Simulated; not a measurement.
# Sn2Ir: stress in a strained cell

Sn2Ir is deformed so: zz strain of -2 %. What stress and forces result, by LAPW, PAW and all-electron datasets made for the crystal?

Computed with an electronic-structure code (DFT LDA, scalar-relativistic, unless a step's input says otherwise).

## (1) The structure to begin with

The structure is cubic, space group Fm-3m (No. 225). Conventional cell: a = 6.338 Å, b = 6.338 Å, c = 6.338 Å, α = 90.00°, β = 90.00°, γ = 90.00°. Sn (site symmetry -43m) is surrounded by 4 Ir at 2.74 Å. Around Ir (site symmetry m-3m) lie 8 Sn at 2.74 Å.

Coordinates:

```cif
data_structure
_symmetry_space_group_name_H-M 'Fm-3m'
_symmetry_Int_Tables_number 225
_cell_length_a 6.3380
_cell_length_b 6.3380
_cell_length_c 6.3380
_cell_angle_alpha 90.000
_cell_angle_beta 90.000
_cell_angle_gamma 90.000
_cell_volume 254.60
loop_
_atom_site_label
_atom_site_type_symbol
_atom_site_symmetry_multiplicity
_atom_site_Wyckoff_symbol
_atom_site_fract_x
_atom_site_fract_y
_atom_site_fract_z
_atom_site_occupancy
Sn1 Sn 8 c 0.25000 0.75000 0.75000 1
Ir1 Ir 4 a 0.00000 0.00000 0.00000 1
```

The file gives the conventional cell by its symmetry; the runs use the cell typed in the input.

Atoms are numbered in the order of the input: Sn1, Sn2, Ir3.

## (2) After the deformation

Space group Fm-3m before, I4/mmm after.

## (3) LAPW, all electrons

The input, input.yaml:

```yaml
crystal:
  lattice:
    - [0.0, 3.169, 3.10562]
    - [3.169, 0.0, 3.10562]
    - [3.169, 3.169, 0.0]
  atoms:
    - { symbol: Sn, position: [0.25, 0.25, 0.25] }
    - { symbol: Sn, position: [0.75, 0.75, 0.75] }
    - { symbol: Ir, position: [0.0, 0.0, 0.0] }
kpoints:
  mp_grid: { grid: [10, 10, 10] }
  band_path:
    path:
      - [0.0, 0.0, 0.0]
      - [0.0, 0.5, 0.5]
      - [0.25, 0.75, 0.5]
      - [0.0, 0.5, 0.0]
      - [0.0, 0.0, 0.0]
      - [0.5, 0.5, 0.0]
      - [0.3801541025, 0.6198458975, 0.0]
      - [-0.3801541025, 0.3801541025, 0.0]
      - [0.0, 0.0, 0.0]
    npoints: 5
scf:
  occupations: { method: fermi_dirac, width: 0.03 }
hamiltonian:
  xc: lda
  pseudopotentials: { kind: all_electron, lapw: { basis_error: 0.001 } }
output:
  forces: true
  stress: true
  eigenvalues: true
```

The run is started by

```sh
> dft run input.yaml --threads 1 --pin off --max-ram 4096MiB --backend cpu --events-out ev --progress --plain --runs-dir out
```

The log of the run, cut to the lines that bear on the results:

```text
LAPW: plane waves up to 8.530 Å⁻¹, error target 1.0e-3 eV per atom; small_component_spin mean_spin; Sn in spheres of 1.358 Å, 22 of its electrons in bands, Dirac shells []; Ir in spheres of 1.369 Å, 41 of its electrons in bands, Dirac shells []
[...]
Pseudopotentials: kind: all_electron
Pseudopotential: Sn, LAPW, valence charge 22, Koelling and Harmon's equation, gaussian nucleus
Pseudopotential: Ir, LAPW, valence charge 41, Koelling and Harmon's equation, gaussian nucleus
Functional definition: SPW92
[...]
Crystal: 3 atoms, lattice volume = 62.377 Å³
Basis set: ecut = 277.21688122724083 eV, 637 PW (Γ), exchange–correlation at level 2
Bands: 51, of which v1, the nominal top of the filled ones, is band 43 counted from 1 (42 counted from 0)
Symmetry: 16 space group operations
Space group: I4/mmm (ITA 139), of the structure as read, at distance tolerance 4.0e-5 Å
k-points: 102 of 1000
[...]
SCF iter   1: F=—  HF=-820646.082650 eV  |F-HF|=—  |Δ(HF+E_count)|=         —  Δρ=4.52e-2  dr2=3.15e0  ethr=3.71e-3  ⟨swp⟩=2.0  Hψ=33769  notcnv=0
[...]
the basis was enlarged: its passes take 268.4 KiB over the memory plan, 1 of 1 planned eigensolver slots
[...]
SCF iter   8: F=-820644.981609 eV  HF=-820644.981609 eV  |F-HF|=9.78e-9  |Δ(HF+E_count)|=   2.50e-7  Δρ=7.24e-6  dr2=2.76e-8  ethr=6.61e-10  ⟨swp⟩=2.0  Hψ=14853  notcnv=0
[...]
NSCF: frozen V_eff on 41 k-points
SCF converged after 8 iterations
Free energy (F): -820644.981609 eV
[...]
E sigma→0 (E₀):  -820644.979467 eV
Entropy (-TS):   -0.004284 eV (-1.428 meV/atom)
Fermi energy:    18.831335 eV
[...]
--- Forces (eV/Å), atoms counted from 1 ---
  atom   1  Sn    -0.00000000    -0.00000000     0.00000000
  atom   2  Sn     0.00000000     0.00000000     0.00000000
  atom   3  Ir    -0.00000000     0.00000000    -0.00000000
[...]
--- Stress (GPa, compression-positive) ---
       -0.001978       0.000000       0.000000
        0.000000      -0.001978       0.000000
        0.000000       0.000000       1.486553
  P = ⅓ Tr σ = 0.4942 GPa (4.942 kbar)
--- Band table (eV; the first three rows and the last of 102) ---
[...]
```

Run time: 81 s. Hardware: 1 thread of Arm Neoverse V2, shared host; peak memory 0.85 GiB.

Result: pressure 0.49 GPa; no gap.

## (4) PAW with frozen cores

The input, input.yaml:

```yaml
crystal:
  lattice:
    - [0.0, 3.169, 3.10562]
    - [3.169, 0.0, 3.10562]
    - [3.169, 3.169, 0.0]
  atoms:
    - { symbol: Sn, position: [0.25, 0.25, 0.25] }
    - { symbol: Sn, position: [0.75, 0.75, 0.75] }
    - { symbol: Ir, position: [0.0, 0.0, 0.0] }
kpoints:
  mp_grid: { grid: [10, 10, 10] }
scf:
  occupations: { method: fermi_dirac, width: 0.03 }
hamiltonian:
  xc: lda
  pseudopotentials: { kind: paw }
output:
  forces: true
  stress: true
  eigenvalues: true
  efg: { contact_densities: true }
  write_density: true
  write_potential: true
  elf: true
  volumetric_format: npy
```

The run is started by

```sh
> dft run input.yaml --threads 1 --pin off --max-ram 4096MiB --backend cpu --events-out ev --progress --plain --runs-dir out
```

The log of the run:

```text
Sn, Ir: output.efg is read without spin–orbit coupling, which moves field gradients at and beside such atoms by some per cent and up to a factor of two; PAW files take it under magnetization.noncollinear and magnetization.spin_orbit
Engine: dft
Pseudopotentials: kind: paw
Pseudopotential: Sn, paw, valence charge 14, recommended cutoff 420 eV (normal)
Pseudopotential: Ir, paw, valence charge 17, recommended cutoff 420 eV (normal)
[... 1 set-up line as earlier in the session ...]
  exchange = slater_x
  correlation = pw_c
Crystal: 3 atoms, lattice volume = 62.377 Å³
Basis set: ecut = 420 eV, 1243 PW (Γ)
Bands: 27, of which v1, the nominal top of the filled ones, is band 23 counted from 1 (22 counted from 0)
[... 2 set-up lines as earlier in the session ...]
k-points: 102 of 1000
Non-local potential: Sn, projectors of the file, l = 0: 2, l = 1: 2, l = 2: 2, l = 3: 2
Non-local potential: Ir, projectors of the file, l = 0: 3, l = 1: 2, l = 2: 2, l = 3: 1
PAW form: soft (Blöchl's): semilocal exchange-correlation on the pseudo side does not see the compensation charge
PAW frozen core: Sn, regenerated for the run's functional, and the local potential with it (the file was generated under x = pbe(κ = 0.804, μ = 0.2195149727645171), c = pbe(β = 0.06672455060314922))
PAW frozen core: Ir, regenerated for the run's functional, and the local potential with it (the file was generated under x = pbe(κ = 0.804, μ = 0.2195149727645171), c = pbe(β = 0.06672455060314922))
PAW one-centre angular grid: Sn, 590 points (default); XC on 64 Gauss nodes
PAW one-centre angular grid: Ir, 590 points (default); XC on 64 Gauss nodes
Initial density: superposition of atomic densities (neutral atoms: chi_scale 0, normalization atom), corrected by the library's trained network
Initial wavefunctions: pseudopotential atomic-orbital guess
Functional: x = slater, c = lda
SCF iter   1: F=—  HF=-23423.353896 eV  |F-HF|=—  |Δ(HF+E_count)|=         —  Δρ=8.23e-3  dr2=1.75e-2  ethr=1.77e-3  ⟨swp⟩=6.4  Hψ=12040  notcnv=0
preconditioner: auto → LDOS  [metal: Δε(μ)=0.003 eV  Ē_g=16.998 eV  σ=0.030 eV  W_gap=0.03  n_scr=14 (ndim 8)  ℏωp=28.6 eV  f_vac=0.036  D(μ)=1.49/eV (n_scr^D=14)  β→1.0]
SCF iter   2: F=—  HF=-23423.351042 eV  |F-HF|=—  |Δ(HF+E_count)|=   2.85e-3  Δρ=3.32e-3  dr2=5.31e-3  ethr=3.89e-5  ⟨swp⟩=2.0  Hψ=5894  notcnv=0  defer=22
SCF iter   3: F=—  HF=-23423.348003 eV  |F-HF|=—  |Δ(HF+E_count)|=   3.04e-3  Δρ=7.14e-4  dr2=2.19e-4  ethr=1.18e-5  ⟨swp⟩=2.0  Hψ=5056  notcnv=0  defer=22
SCF iter   4: F=—  HF=-23423.347933 eV  |F-HF|=—  |Δ(HF+E_count)|=   6.99e-5  Δρ=1.17e-4  dr2=3.94e-6  ethr=4.87e-7  ⟨swp⟩=2.0  Hψ=4513  notcnv=0  defer=22
SCF iter   5: F=—  HF=-23423.347933 eV  |F-HF|=—  |Δ(HF+E_count)|=   7.41e-7  Δρ=2.72e-5  dr2=4.61e-7  ethr=8.76e-9  ⟨swp⟩=2.0  Hψ=4616  notcnv=0  defer=22
SCF iter   6: F=-23423.347933 eV  HF=-23423.347933 eV  |F-HF|=5.26e-9  |Δ(HF+E_count)|=   8.94e-8  Δρ=3.97e-6  dr2=9.21e-9  ethr=2.22e-10  ⟨swp⟩=10.0  Hψ=18122  notcnv=0
SCF 1 converged in 6 iterations: F = -23423.347933 eV  dr2 = 9.21e-9
SCF converged after 6 iterations
Free energy (F): -23423.347933 eV
Harris-Foulkes:  -23423.347933 eV  (|F-HF|=5.26e-9)
Internal energy: -23423.343650 eV  (E = F + TS)
E sigma→0 (E₀):  -23423.345791 eV
Entropy (-TS):   -0.004283 eV (-1.428 meV/atom)
Fermi energy:    14.855241 eV
--- Per-component energies (eV) ---
  E_band       = -299.757156
  E_kinetic    = 1007.090978
  E_local      = -3225.450548  (includes V_loc(G=0)·N_el)
  E_nonlocal   = 26.545118
  E_hartree    = 1675.106238
  E_xc         = -1025.689816
  E_vxc        = -499.229022  (∫ρ·V_xc dr)
  E_paw        = -16949.701862  (= ΣΔE_a)
  E_vpaw       = -958.928918  (= ΣTr[D̂ρ^β])
  E_aug_tail   = 0.000050  (compensation charges beyond the density's cutoff)
  E_ewald      = -4932.505206
  E_core_change = 1.261399  (= ΣΔE_core)
  E_smearing   = -0.004283  (= −TS)
  E_closure    = 0.000000  (closes the sum)
  Σ components = -23423.347933   (vs F -23423.347933, Δ=0.00e0)
--- Forces (eV/Å), atoms counted from 1 ---
  atom   1  Sn     0.00000000    -0.00000000     0.00000000
  atom   2  Sn    -0.00000000    -0.00000000     0.00000000
  atom   3  Ir    -0.00000000    -0.00000000     0.00000000
  max |Σ_I F_I| component: 6.94e-18 eV/Å
--- Stress (GPa, compression-positive) ---
        0.006894       0.000000       0.000000
        0.000000       0.006894       0.000000
        0.000000       0.000000       1.494407
  P = ⅓ Tr σ = 0.5027 GPa (5.027 kbar)
--- PAW observables at the nuclei: V_zz in 10²¹ V/m², potentials from the cell's mean, atoms counted from 1 ---
  atom   1  Sn V_zz =    +0.723832   η = 0.0000   by run symmetry: allowed
            electrostatic potential = -8179.839819 V   contact ρ = 1231431.741983 e/Å³
  atom   2  Sn V_zz =    +0.723832   η = 0.0000   by run symmetry: allowed
            electrostatic potential = -8179.839819 V   contact ρ = 1231431.741983 e/Å³
  atom   3  Ir V_zz =    +0.829146   η = 0.0000   by run symmetry: allowed
            electrostatic potential = -15786.856888 V   contact ρ = 11123751.343057 e/Å³
--- Band table (eV; the first three rows and the last of 102) ---
  k-point 0: bands = ["-76.7714", "-33.6469", "-33.6469", "-33.6273", "-6.6301", "-6.5937", "-6.4891", "-6.4891", "-6.4698", "-6.3125", "-6.3088", "-6.3088", "-6.1705", "-6.1603", "3.0861", "10.2947", "10.3688", "10.3688", "12.5796", "12.6358", "12.7102", "18.3558", "18.3558", "18.6660", "18.8267", "18.9655", "18.9655"]
  k-point 1: bands = ["-76.7714", "-33.6470", "-33.6469", "-33.6274", "-6.6189", "-6.5834", "-6.4872", "-6.4845", "-6.4670", "-6.3157", "-6.3129", "-6.3116", "-6.1812", "-6.1724", "3.2125", "9.8458", "10.3908", "10.4318", "12.5865", "12.6601", "13.1391", "16.7960", "17.7581", "17.8620", "18.7182", "18.9578", "19.2026"]
  k-point 2: bands = ["-76.7714", "-33.6473", "-33.6470", "-33.6275", "-6.5863", "-6.5536", "-6.4806", "-6.4714", "-6.4572", "-6.3263", "-6.3249", "-6.3210", "-6.2120", "-6.2072", "3.5856", "8.9583", "10.5706", "10.5974", "12.4907", "12.5581", "13.9808", "15.1413", "16.8079", "16.8947", "18.2418", "19.0014", "19.1654"]
  k-point 101: bands = ["-76.7714", "-33.6473", "-33.6473", "-33.6291", "-6.5673", "-6.5167", "-6.4961", "-6.3964", "-6.3964", "-6.3886", "-6.3886", "-6.3265", "-6.2959", "-6.1773", "6.6578", "7.6285", "8.3177", "11.8105", "11.8105", "12.3046", "12.3046", "12.6809", "12.8134", "16.1244", "18.1647", "23.1334", "23.1334"]
```

Wall time 12 s (1 thread of Arm Neoverse V2, shared host); peak memory 0.48 GiB.

Result: pressure 0.50 GPa; no gap; Vzz Sn1 0.72 (η = 0.00), Ir3 0.83 (η = 0.00) (10²¹ V/m²).

The fields are shown in the conventional cell of this run's space group, carried over from its grid by interpolation.

Density in a lattice plane of the grid's cell (edges 4.48 and 6.21 Å, at 0.000 of the third edge), which holds Sn and Ir.

Values in e/Å³, 12 rows by 8 columns:
```
 6.24  2.46  0.45  0.37  0.49  0.37  0.45  2.46
 0.79  0.48  0.39  1.53  5.11  1.53  0.39  0.48
 0.16  0.17  0.36  3.99 15.55  3.99  0.36  0.17
 0.06  0.08  0.22  1.52  5.12  1.52  0.22  0.08
 0.02  0.04  0.10  0.29  0.49  0.29  0.10  0.04
 0.02  0.02  0.06  0.15  0.21  0.15  0.06  0.02
 0.02  0.04  0.10  0.29  0.49  0.29  0.10  0.04
 0.06  0.08  0.22  1.52  5.12  1.52  0.22  0.08
 0.16  0.17  0.36  3.99 15.55  3.99  0.36  0.17
 0.79  0.48  0.39  1.53  5.11  1.53  0.39  0.48
 6.24  2.46  0.45  0.37  0.49  0.37  0.45  2.46
 8.98  5.47  0.54  0.24  0.21  0.24  0.54  5.47
```
Columns run along the first of these edges and rows up along the second, over one cell in 8 and 12 even steps from the bottom left corner. Atoms in the plane (fractional): Sn at (0.50, 0.75), Sn at (0.50, 0.25), Ir at (0.00, 0.00).

ELF in the same plane.

Ten even steps from ' ' (0.00) to '@' (0.67):
```
%%@@@@**==++++++======++++++==**@@@@
@@@@##====++++==========++++====##@@
**++====++++==--::::::--==++++====++
++==++++++==--..      ..--==++++++==
======++====--..      ..--====++====
------========::      ::========----
......::--======::::::======--::....
      ..::--==============--::..    
        ..::--==========--::..      
        ..::--==========--::..      
        ..::--==========--::..      
      ..::--==============--::..    
......::--======::::::======--::....
------========::      ::========----
======++====--..      ..--====++====
++==++++++==--..      ..--==++++++==
**++====++++==--::::::--==++++====++
@@@@##====++++==========++++====##@@
%%@@@@**==++++++======++++++==**@@@@
==##@@##====++++++==++++++====##@@##
```
Columns run along the first of these edges and rows up along the second, over one cell in 18 and 20 even steps from the bottom left corner. Atoms in the plane (fractional): Sn at (0.50, 0.75), Sn at (0.50, 0.25), Ir at (0.00, 0.00).

Both are smooth fields of the valence electrons: close to the nuclei they are not physical.

## (5) All-electron PAW on datasets made for the crystal

Edit input.yaml of step 4 so:

```diff
@@ -15,3 +15,3 @@
   xc: lda
-  pseudopotentials: { kind: paw }
+  pseudopotentials: { kind: all_electron, datasets: crystal }
 output:
@@ -21,5 +21 @@
   efg: { contact_densities: true }
-  write_density: true
-  write_potential: true
-  elf: true
-  volumetric_format: npy
```

The run is started by

```sh
> dft run input.yaml --threads 1 --pin off --max-ram 4096MiB --backend cpu --events-out ev --progress --plain --runs-dir out
```

The log of the run, cut to the lines that bear on the results:

```text
[...]
Sn, Ir: output.efg is read without spin–orbit coupling, which moves field gradients at and beside such atoms by some per cent and up to a factor of two; PAW files take it under magnetization.noncollinear and magnetization.spin_orbit
[...]
[... 1 set-up line as earlier in the session ...]
Pseudopotential: Sn, paw, valence charge 22, recommended cutoff 280 eV (normal), Koelling and Harmon's equation, gaussian nucleus
Pseudopotential: Ir, paw, valence charge 17, recommended cutoff 280 eV (normal), Koelling and Harmon's equation, gaussian nucleus
[... 1 set-up line as earlier in the session ...]
[...]
Crystal: 3 atoms, lattice volume = 62.377 Å³
Basis set: ecut = 280 eV, 645 PW (Γ)
Bands: 37, of which v1, the nominal top of the filled ones, is band 31 counted from 1 (30 counted from 0)
[... 2 set-up lines as earlier in the session ...]
[...]
  atom   1  Sn    -0.00000000    -0.00000000     0.00000000
  atom   2  Sn     0.00000000    -0.00000000     0.00000000
  atom   3  Ir    -0.00000000     0.00000000     0.00000000
[...]
--- Stress (GPa, compression-positive) ---
       -0.003820       0.000000       0.000000
        0.000000      -0.003820       0.000000
        0.000000       0.000000       1.484673
  P = ⅓ Tr σ = 0.4923 GPa (4.923 kbar)
--- PAW observables at the nuclei: V_zz in 10²¹ V/m², potentials from the cell's mean, atoms counted from 1 ---
  atom   1  Sn V_zz =    +0.724983   η = 0.0000   by run symmetry: allowed
            electrostatic potential = -8175.760079 V   contact ρ = 1231314.228764 e/Å³
  atom   2  Sn V_zz =    +0.724983   η = 0.0000   by run symmetry: allowed
            electrostatic potential = -8175.760079 V   contact ρ = 1231314.228764 e/Å³
  atom   3  Ir V_zz =    +0.793955   η = 0.0000   by run symmetry: allowed
            electrostatic potential = -15780.381166 V   contact ρ = 11117175.250431 e/Å³
--- Band table (eV; the first three rows and the last of 102) ---
[...]
```

It took 44 s on 1 thread of Arm Neoverse V2, shared host; peak memory 1 GiB.

Result: pressure 0.49 GPa; no gap; Vzz Sn1 0.72 (η = 0.00), Ir3 0.79 (η = 0.00) (10²¹ V/m²).

## (6) Side by side

Stress (GPa, compression positive):

```csv
method,xx,yy,zz,yz,xz,xy
LAPW,0.00,0.00,1.49,0.00,0.00,0.00
PAW,0.01,0.01,1.49,0.00,0.00,0.00
crystal datasets,0.00,0.00,1.48,0.00,0.00,0.00
```

```
          method  pressure (GPa)  Vzz Sn1 (10²¹ V/m²)  Vzz Ir3 (10²¹ V/m²)  SCF cycles, by the record's count
            LAPW            0.49                    –                    –                                  8
             PAW            0.50                 0.72                 0.83                                  6
crystal datasets            0.49                 0.72                 0.79                                 11
```

## (7) What came out

```
                                 quantity                                           value
                                 pressure  LAPW 0.49, PAW 0.50, crystal datasets 0.49 GPa
largest shear or deviatoric stress (LAPW)                                        0.99 GPa
```

In words: The largest part of the stress beyond the pressure is 0.99 GPa in size, in the zz component; the atoms are carried along and not relaxed. No run of the undeformed cell stands beside it, so pressure and stress hold what the given cell had before the change, as far as its symmetry allows. PAW: stress within 0.01 GPa of LAPW. Crystal datasets: stress within 0.01 GPa of LAPW. Spin-orbit coupling is left out, though the cell holds Ir; in elements this heavy it can shift bands and gaps by tenths of an eV.
